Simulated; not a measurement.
# Ta5N6: field gradients as cell or settings change, part 2 of 4

Aim: follow the field gradients at the nuclei of Ta5N6 through further changes. Planned: ions relaxed at fixed cell; a check of ecutwfc with xc with width with method; functional r2SCAN at the relaxed positions; a check of ecutwfc with ecutrho_ratio.

DFT, PBE, plane-wave PAW, default files, scalar-relativistic, frozen cores, as far as a step names no other.

## (3) A check on settings: basis.ecutwfc = 300 eV, hamiltonian.xc = rpbe, scf.occupations.width removed, scf.occupations.method = tetrahedron_uncorrected

input.yaml reads:

```yaml
crystal:
  lattice:
    - [5.176, 0.0, 0.0]
    - [-2.588, 4.48254749, 0.0]
    - [0.0, 0.0, 10.353]
  atoms:
    - { symbol: Ta, position: [0.3333333333, 0.6666666667, 0.0] }
    - { symbol: Ta, position: [0.6666666667, 0.3333333333, 0.5] }
    - { symbol: Ta, position: [0.6666666667, 0.3333333333, 0.0] }
    - { symbol: Ta, position: [0.3333333333, 0.6666666667, 0.5] }
    - { symbol: Ta, position: [0.32, 0.0, 0.25] }
    - { symbol: Ta, position: [0.32, 0.32, 0.75] }
    - { symbol: Ta, position: [0.0, 0.32, 0.25] }
    - { symbol: Ta, position: [0.68, 0.0, 0.75] }
    - { symbol: Ta, position: [0.68, 0.68, 0.25] }
    - { symbol: Ta, position: [0.0, 0.68, 0.75] }
    - { symbol: "N", position: [0.34, 0.0, 0.625] }
    - { symbol: "N", position: [0.34, 0.34, 0.125] }
    - { symbol: "N", position: [0.0, 0.34, 0.625] }
    - { symbol: "N", position: [0.66, 0.0, 0.125] }
    - { symbol: "N", position: [0.66, 0.66, 0.625] }
    - { symbol: "N", position: [0.0, 0.66, 0.125] }
    - { symbol: "N", position: [0.0, 0.66, 0.375] }
    - { symbol: "N", position: [0.66, 0.66, 0.875] }
    - { symbol: "N", position: [0.66, 0.0, 0.375] }
    - { symbol: "N", position: [0.0, 0.34, 0.875] }
    - { symbol: "N", position: [0.34, 0.34, 0.375] }
    - { symbol: "N", position: [0.34, 0.0, 0.875] }
kpoints:
  mp_grid: { grid: [8, 8, 4] }
scf:
  occupations: { method: tetrahedron_uncorrected }
hamiltonian:
  xc: rpbe
  pseudopotentials: { kind: paw, frozen_core: stored }
output:
  forces: true
  stress: true
  populations: true
  efg: { quadrupole_moments_barn: { Ta: 3.17, "N": 0.02044 } }
basis:
  ecutwfc: "300 eV"
```

Started as:

```console
$ dft run input.yaml --threads 4 --pin off --max-ram 8192MiB --backend cpu --events-out ev --progress --plain --runs-dir out
```

Standard output:

```text
Warning: basis.ecutwfc = 300 eV is below the records' recommended 420 eV, and the density's cutoff is lower with it unless basis.ecutrho_ratio is high enough to keep the records' density cutoff: compare with a run at a higher cutoff
Warning: RAYON_NUM_THREADS=4 ignored (pool sized by the plan → 4); use --threads N
Ta: output.efg is read without spin–orbit coupling, which moves field gradients at and beside such atoms by some per cent and up to a factor of two; PAW files take it under magnetization.noncollinear and magnetization.spin_orbit
Engine: dft, x86_64-unknown-linux-gnu
Pseudopotentials: kind: paw
Pseudopotential: Ta, paw, valence charge 13, recommended cutoff 420 eV (normal), Ta.paw
Pseudopotential: N, paw, valence charge 5, recommended cutoff 420 eV (normal), N.paw
Functional definition: RPBE
  parameter kappa = 0.804
  parameter beta = 0.06672455060314922
  exchange = rpbe_x(kappa = kappa, mu = beta*pi^2/3)
  correlation = pbe_c(beta = beta)
Crystal: 22 atoms, lattice volume = 240.207 Å³
Basis set: ecut = 300 eV, 2891 PW (Γ), exchange–correlation on 60×60×120 points (8 copies of the dense FFT grid, shifted against one another)
Bands: 117, of which v1, the nominal top of the filled ones, is band 95 counted from 1 (94 counted from 0)
Symmetry: 24 space group operations
Space group: P63/mcm (ITA 193), of the structure as read, at distance tolerance 6.2e-5 Å
k-points: 30 of 256
Non-local potential: Ta, projectors of the file, l = 0: 3, l = 1: 2, l = 2: 2, l = 3: 1
Non-local potential: N, projectors of the file, l = 0: 2, l = 1: 2, l = 2: 1
PAW form: soft (Blöchl's): semilocal exchange-correlation on the pseudo side does not see the compensation charge
PAW frozen core: Ta, as the file was generated: the input asks for it (`frozen_core: stored`)
PAW frozen core: N, as the file was generated: the input asks for it (`frozen_core: stored`)
PAW one-centre angular grid: Ta, 590 points (default); XC on 64 Gauss nodes
PAW one-centre angular grid: N, 110 points (default); XC on 64 Gauss nodes
Initial density: superposition of atomic densities (neutral atoms: chi_scale 0, normalization atom), corrected by the library's trained network
Initial wavefunctions: pseudopotential atomic-orbital guess
Functional: x = rpbe, c = pbe(β = 0.06672455060314922)
SCF iter   1: F=—  HF=-104094.110343 eV  |F-HF|=—  |Δ(HF+E_count)|=         —  Δρ=1.82e-2  dr2=1.17e0  ethr=1.77e-3  ⟨swp⟩=6.5  Hψ=13079  notcnv=0  defer=304
preconditioner: auto → Kerker (q_TF=auto, 2.624 Å⁻¹)  [metal: no gap  n_scr=68 (ndim 8)  ℏωp=25.1 eV  f_vac=0.017]
SCF iter   2: F=—  HF=-104093.977618 eV  |F-HF|=—  |Δ(HF+E_count)|=   1.33e-1  Δρ=7.63e-3  dr2=2.00e-1  ethr=6.16e-4  ⟨swp⟩=2.2  Hψ=4216  notcnv=0  defer=452
SCF iter   3: F=—  HF=-104093.974099 eV  |F-HF|=—  |Δ(HF+E_count)|=   3.52e-3  Δρ=2.38e-3  dr2=1.59e-2  ethr=1.05e-4  ⟨swp⟩=2.3  Hψ=4502  notcnv=0  defer=459
SCF iter   4: F=—  HF=-104093.974433 eV  |F-HF|=—  |Δ(HF+E_count)|=   3.33e-4  Δρ=6.99e-4  dr2=2.94e-3  ethr=8.37e-6  ⟨swp⟩=2.3  Hψ=4548  notcnv=0  defer=459
SCF iter   5: F=—  HF=-104093.973974 eV  |F-HF|=—  |Δ(HF+E_count)|=   4.59e-4  Δρ=2.60e-4  dr2=3.91e-4  ethr=1.55e-6  ⟨swp⟩=2.7  Hψ=4667  notcnv=0  defer=459
SCF iter   6: F=—  HF=-104093.973946 eV  |F-HF|=—  |Δ(HF+E_count)|=   2.80e-5  Δρ=9.36e-5  dr2=4.10e-5  ethr=2.06e-7  ⟨swp⟩=2.2  Hψ=4802  notcnv=0  defer=459
SCF iter   7: F=—  HF=-104093.974455 eV  |F-HF|=—  |Δ(HF+E_count)|=   5.08e-4  Δρ=3.95e-5  dr2=5.17e-6  ethr=2.16e-8  ⟨swp⟩=2.8  Hψ=5457  notcnv=0  defer=459
SCF iter   8: F=—  HF=-104093.974465 eV  |F-HF|=—  |Δ(HF+E_count)|=   9.96e-6  Δρ=1.06e-5  dr2=3.26e-7  ethr=2.72e-9  ⟨swp⟩=3.1  Hψ=6284  notcnv=0  defer=459
SCF iter   9: F=-104093.974466 eV  HF=-104093.974466 eV  |F-HF|=3.79e-8  |Δ(HF+E_count)|=   1.22e-6  Δρ=2.29e-6  dr2=1.31e-8  ethr=5.26e-11  ⟨swp⟩=10.4  Hψ=15507  notcnv=0
SCF 1 converged in 9 iterations: F = -104093.974466 eV  dr2 = 1.31e-8
SCF converged after 9 iterations
Free energy (F): -104093.974466 eV
Harris-Foulkes:  -104093.974466 eV  (|F-HF|=3.79e-8)
Internal energy: -104093.973359 eV  (E = F + TS)
E sigma→0 (E₀):  -104093.974466 eV
Entropy (-TS):   -0.001107 eV (-0.050 meV/atom)
Fermi energy:    19.210963 eV
--- Per-component energies (eV) ---
  E_band       = -735.356565
  E_kinetic    = 5286.653013
  E_local      = -7790.774136  (includes V_loc(G=0)·N_el)
  E_nonlocal   = 670.714169
  E_hartree    = 2715.878694
  E_xc         = -2933.592411
  E_vxc        = -2987.814406  (∫ρ·V_xc dr)
  E_paw        = -85629.689357  (= ΣΔE_a)
  E_vpaw       = -1345.915282  (= ΣTr[D̂ρ^β])
  E_aug_tail   = 0.020982  (compensation charges beyond the density's cutoff)
  E_ewald      = -16413.184313
  E_smearing   = -0.001107  (= −TS)
  E_closure    = 0.000000  (closes the sum)
  Σ components = -104093.974466   (vs F -104093.974466, Δ=0.00e0)
--- Forces (eV/Å), atoms counted from 1 ---
  atom   1  Ta     0.00000000    -0.00000000     0.00000000
  atom   2  Ta     0.00000000     0.00000000     0.00000000
  atom   3  Ta     0.00000000     0.00000000     0.00000000
  atom   4  Ta     0.00000000    -0.00000000     0.00000000
  atom   5  Ta     0.87561612     0.00000000     0.00000000
  atom   6  Ta     0.43780806     0.75830580     0.00000000
  atom   7  Ta    -0.43780806     0.75830580     0.00000000
  atom   8  Ta    -0.87561612     0.00000000     0.00000000
  atom   9  Ta    -0.43780806    -0.75830580     0.00000000
  atom  10  Ta     0.43780806    -0.75830580     0.00000000
  atom  11  N      0.01502810    -0.00000000    -0.88200423
  atom  12  N      0.00751405     0.01301472    -0.88200423
  atom  13  N     -0.00751405     0.01301472    -0.88200423
  atom  14  N     -0.01502810     0.00000000    -0.88200423
  atom  15  N     -0.00751405    -0.01301472    -0.88200423
  atom  16  N      0.00751405    -0.01301472    -0.88200423
  atom  17  N      0.00751405    -0.01301472     0.88200423
  atom  18  N     -0.00751405    -0.01301472     0.88200423
  atom  19  N     -0.01502810     0.00000000     0.88200423
  atom  20  N     -0.00751405     0.01301472     0.88200423
  atom  21  N      0.00751405     0.01301472     0.88200423
  atom  22  N      0.01502810     0.00000000     0.88200423
  max |Σ_I F_I| component: 4.44e-16 eV/Å
--- Stress (GPa, compression-positive) ---
       12.946496      -0.000000       0.000000
        0.000000      12.946496       0.000000
        0.000000       0.000000      14.672291
  P = ⅓ Tr σ = 13.5218 GPa (135.218 kbar)
--- PAW observables at the nuclei: V_zz in 10²¹ V/m², potentials from the cell's mean, atoms counted from 1 ---
  atom   1  Ta V_zz =    -2.820273   η = 0.0000   by run symmetry: allowed   C_q = -216.1746 MHz
            electrostatic potential = -14498.162088 V   contact ρ = none
  atom   2  Ta V_zz =    -2.820273   η = 0.0000   by run symmetry: allowed   C_q = -216.1746 MHz
            electrostatic potential = -14498.162088 V   contact ρ = none
  atom   3  Ta V_zz =    -2.820273   η = 0.0000   by run symmetry: allowed   C_q = -216.1746 MHz
            electrostatic potential = -14498.162088 V   contact ρ = none
  atom   4  Ta V_zz =    -2.820273   η = 0.0000   by run symmetry: allowed   C_q = -216.1746 MHz
            electrostatic potential = -14498.162088 V   contact ρ = none
  atom   5  Ta V_zz =    -7.984690   η = 0.0796   by run symmetry: allowed   C_q = -612.0285 MHz
            electrostatic potential = -14499.059157 V   contact ρ = none
  atom   6  Ta V_zz =    -7.984690   η = 0.0796   by run symmetry: allowed   C_q = -612.0285 MHz
            electrostatic potential = -14499.059157 V   contact ρ = none
  atom   7  Ta V_zz =    -7.984690   η = 0.0796   by run symmetry: allowed   C_q = -612.0285 MHz
            electrostatic potential = -14499.059157 V   contact ρ = none
  atom   8  Ta V_zz =    -7.984690   η = 0.0796   by run symmetry: allowed   C_q = -612.0285 MHz
            electrostatic potential = -14499.059157 V   contact ρ = none
  atom   9  Ta V_zz =    -7.984690   η = 0.0796   by run symmetry: allowed   C_q = -612.0285 MHz
            electrostatic potential = -14499.059157 V   contact ρ = none
  atom  10  Ta V_zz =    -7.984690   η = 0.0796   by run symmetry: allowed   C_q = -612.0285 MHz
            electrostatic potential = -14499.059157 V   contact ρ = none
  atom  11  N  V_zz =    +0.893282   η = 0.9933   by run symmetry: allowed   C_q = +0.4415 MHz
            electrostatic potential = -527.274469 V   contact ρ = none
  atom  12  N  V_zz =    +0.893282   η = 0.9933   by run symmetry: allowed   C_q = +0.4415 MHz
            electrostatic potential = -527.274469 V   contact ρ = none
  atom  13  N  V_zz =    +0.893282   η = 0.9933   by run symmetry: allowed   C_q = +0.4415 MHz
            electrostatic potential = -527.274469 V   contact ρ = none
  atom  14  N  V_zz =    +0.893282   η = 0.9933   by run symmetry: allowed   C_q = +0.4415 MHz
            electrostatic potential = -527.274469 V   contact ρ = none
  atom  15  N  V_zz =    +0.893282   η = 0.9933   by run symmetry: allowed   C_q = +0.4415 MHz
            electrostatic potential = -527.274469 V   contact ρ = none
  atom  16  N  V_zz =    +0.893282   η = 0.9933   by run symmetry: allowed   C_q = +0.4415 MHz
            electrostatic potential = -527.274469 V   contact ρ = none
  atom  17  N  V_zz =    +0.893282   η = 0.9933   by run symmetry: allowed   C_q = +0.4415 MHz
            electrostatic potential = -527.274469 V   contact ρ = none
  atom  18  N  V_zz =    +0.893282   η = 0.9933   by run symmetry: allowed   C_q = +0.4415 MHz
            electrostatic potential = -527.274469 V   contact ρ = none
  atom  19  N  V_zz =    +0.893282   η = 0.9933   by run symmetry: allowed   C_q = +0.4415 MHz
            electrostatic potential = -527.274469 V   contact ρ = none
  atom  20  N  V_zz =    +0.893282   η = 0.9933   by run symmetry: allowed   C_q = +0.4415 MHz
            electrostatic potential = -527.274469 V   contact ρ = none
  atom  21  N  V_zz =    +0.893282   η = 0.9933   by run symmetry: allowed   C_q = +0.4415 MHz
            electrostatic potential = -527.274469 V   contact ρ = none
  atom  22  N  V_zz =    +0.893282   η = 0.9933   by run symmetry: allowed   C_q = +0.4415 MHz
            electrostatic potential = -527.274469 V   contact ρ = none
--- Band table (eV; the first three rows and the last of 30) ---
  k-point 0: bands = ["-50.4828", "-50.4820", "-50.4361", "-50.4359", "-49.7034", "-49.7028", "-49.6278", "-49.6278", "-49.6278", "-49.6278", "-17.3284", "-17.2593", "-17.2593", "-17.2562", "-17.2562", "-17.2133", "-17.1035", "-17.0392", "-16.8452", "-16.8452", "-16.8445", "-16.8445", "-16.5902", "-16.5902", "-16.5855", "-16.5855", "-16.5343", "-16.5062", "-16.5057", "-16.4140", "-16.3424", "-16.3418", "-16.2591", "-16.2591", "-16.2507", "-16.2507", "-15.8620", "-15.8620", "-15.8618", "-15.8618", "0.8714", "1.9109", "2.5014", "2.9018", "2.9018", "3.0945", "3.0945", "3.3436", "3.3436", "3.4940", "3.4940", "4.0030", "9.6235", "10.3523", "11.2060", "11.2060", "11.4840", "11.6219", "11.8973", "11.9580", "11.9766", "11.9766", "12.1879", "12.4104", "12.4104", "12.4314", "12.4314", "12.8804", "12.8816", "12.8816", "13.1314", "13.1314", "13.3333", "13.5369", "13.7477", "13.7477", "13.7601", "13.7601", "14.1561", "14.1561", "14.2995", "14.2995", "14.3832", "15.4099", "15.4099", "15.7287", "15.7287", "16.6764", "17.3461", "18.2481", "18.4824", "18.4864", "18.4943", "18.4943", "18.8640", "19.6848", "19.9330", "19.9330", "20.1357", "20.1357", "20.1529", "20.5268", "21.0457", "21.0458", "21.1369", "21.1410", "21.1410", "21.2008", "21.2008", "21.3363", "21.3363", "21.5759", "21.5759", "21.9126", "21.9126", "21.9263", "22.3624"]
  k-point 1: bands = ["-50.4826", "-50.4821", "-50.4360", "-50.4360", "-49.7032", "-49.7028", "-49.6278", "-49.6278", "-49.6278", "-49.6278", "-17.3135", "-17.2590", "-17.2590", "-17.2568", "-17.2568", "-17.2326", "-17.0949", "-17.0495", "-16.8443", "-16.8443", "-16.8439", "-16.8439", "-16.5904", "-16.5904", "-16.5871", "-16.5871", "-16.5336", "-16.5245", "-16.4652", "-16.4025", "-16.3609", "-16.3516", "-16.2576", "-16.2576", "-16.2517", "-16.2517", "-15.8619", "-15.8619", "-15.8618", "-15.8618", "0.9608", "1.6035", "2.8684", "2.9229", "2.9229", "3.0542", "3.0542", "3.3775", "3.3775", "3.4790", "3.4790", "3.8354", "9.8519", "10.4490", "11.1762", "11.2860", "11.2891", "11.2891", "11.5654", "11.8045", "11.8045", "12.0253", "12.3959", "12.4292", "12.4292", "12.4516", "12.4516", "13.0649", "13.0649", "13.1307", "13.1307", "13.3858", "13.4990", "13.4990", "13.5446", "13.6288", "13.6288", "13.6447", "14.2828", "14.4193", "14.4193", "14.4200", "14.4200", "15.3625", "15.3625", "15.6233", "15.6233", "15.9333", "17.7980", "18.2149", "18.5339", "18.6120", "18.7151", "18.7151", "18.8010", "19.4077", "19.8179", "19.8179", "20.1590", "20.1590", "20.3657", "20.5645", "20.7734", "20.7734", "20.8195", "20.8195", "21.1500", "21.1500", "21.2499", "21.4019", "21.4019", "21.8040", "21.8040", "21.8065", "22.1329", "22.1329", "22.3497"]
  k-point 2: bands = ["-50.4823", "-50.4823", "-50.4360", "-50.4360", "-49.7030", "-49.7030", "-49.6277", "-49.6277", "-49.6277", "-49.6277", "-17.2753", "-17.2753", "-17.2580", "-17.2580", "-17.2580", "-17.2580", "-17.0730", "-17.0730", "-16.8434", "-16.8434", "-16.8434", "-16.8434", "-16.5896", "-16.5896", "-16.5896", "-16.5896", "-16.5312", "-16.5312", "-16.4088", "-16.4088", "-16.3763", "-16.3763", "-16.2543", "-16.2543", "-16.2543", "-16.2543", "-15.8619", "-15.8619", "-15.8619", "-15.8619", "1.2182", "1.2182", "2.9808", "2.9808", "2.9808", "2.9808", "3.4063", "3.4063", "3.4360", "3.4360", "3.4360", "3.4360", "10.4543", "10.4543", "10.7340", "10.7340", "11.5104", "11.5104", "11.5104", "11.5104", "11.7572", "11.7572", "12.4698", "12.4698", "12.4698", "12.4698", "12.9647", "12.9647", "13.2238", "13.2238", "13.2238", "13.2238", "13.3738", "13.3738", "13.3738", "13.3738", "13.9208", "13.9208", "14.5737", "14.5737", "14.5737", "14.5737", "14.8239", "14.8239", "15.4108", "15.4108", "15.4108", "15.4108", "18.0980", "18.0980", "18.6594", "18.6594", "18.9789", "18.9789", "19.2581", "19.2581", "19.2581", "19.2581", "20.4159", "20.4159", "20.4159", "20.4159", "20.5532", "20.5532", "20.8662", "20.8662", "20.8662", "20.8662", "21.5251", "21.5251", "21.6281", "21.6281", "21.6281", "21.6281", "22.3548", "22.3548", "22.5915"]
  k-point 29: bands = ["-50.4623", "-50.4623", "-50.4560", "-50.4560", "-49.6675", "-49.6675", "-49.6487", "-49.6487", "-49.6425", "-49.6425", "-17.3107", "-17.3107", "-17.1904", "-17.1904", "-17.1733", "-17.1733", "-17.0877", "-17.0877", "-17.0125", "-17.0125", "-16.7820", "-16.7820", "-16.6624", "-16.6624", "-16.5436", "-16.5436", "-16.5254", "-16.5254", "-16.3533", "-16.3533", "-16.2910", "-16.2910", "-16.2816", "-16.2816", "-16.0764", "-16.0764", "-16.0159", "-16.0159", "-15.9833", "-15.9833", "2.4184", "2.4184", "2.4628", "2.4628", "2.6491", "2.6491", "3.1768", "3.1768", "3.2145", "3.2145", "3.3924", "3.3924", "10.7298", "10.7298", "10.9988", "10.9988", "11.3139", "11.3139", "11.9168", "11.9168", "11.9475", "11.9475", "12.0290", "12.0290", "12.5985", "12.5985", "12.6266", "12.6266", "12.8675", "12.8675", "12.9228", "12.9228", "13.7913", "13.7913", "13.8066", "13.8066", "14.5319", "14.5319", "14.6159", "14.6159", "14.6704", "14.6704", "14.7662", "14.7662", "15.0145", "15.0145", "15.1886", "15.1886", "16.9020", "16.9020", "17.0720", "17.0720", "17.1643", "17.1643", "19.4400", "19.4400", "19.6119", "19.6119", "19.7435", "19.7435", "21.1998", "21.1998", "21.4900", "21.4900", "21.5987", "21.5987", "21.9503", "21.9503", "22.1667", "22.1667", "22.2770", "22.2770", "22.5914", "22.5914", "22.8251", "22.8251", "22.9189"]
--- Löwdin populations: 22 sites ---
  site symbol       q [e]
     0     Ta     11.9452
     1     Ta     11.9452
     2     Ta     11.9452
     3     Ta     11.9452
     4     Ta     12.1602
     5     Ta     12.1602
     6     Ta     12.1602
     7     Ta     12.1602
     8     Ta     12.1602
     9     Ta     12.1602
    10      N      5.7037
    11      N      5.7037
    12      N      5.7037
    13      N      5.7037
    14      N      5.7037
    15      N      5.7037
    16      N      5.7037
    17      N      5.7037
    18      N      5.7037
    19      N      5.7037
    20      N      5.7037
    21      N      5.7037
  spilling = 0.004285 (of n_electrons = 190.000000)
```

Wall time 2.8 s (4 threads of AMD EPYC 9R45 (Zen 5), shared host); peak memory 0.93 GiB.

The run ends with no gap over 0.1 eV on the mesh, largest force 0.882 eV/Å, pressure 13.5 GPa.

Beside the values of step 1 (V_zz in 10²¹ V/m²):

| site | atoms | V_zz, PBE, rigid cores | V_zz, new settings | η, PBE, rigid cores | η, new settings |
| --- | --- | --- | --- | --- | --- |
| Ta1 | 1, 2, 3, … | -2.62 | -2.82 | 0.00 | 0.00 |
| Ta5 | 5, 6, 7, … | -7.91 | -7.98 | 0.08 | 0.08 |
| N | 11, 12, 13, … | 0.94 | 0.89 | 0.90 | 0.99 |

The sizes of the gradients above 0.15 moved by 5 % in the median, 8 % at the site that moves most (small gradients counted from 0.15; Ta1, -2.62 to -2.82). The functional changed as well, so this is no test of the settings alone.

[end of part 2 of 4]
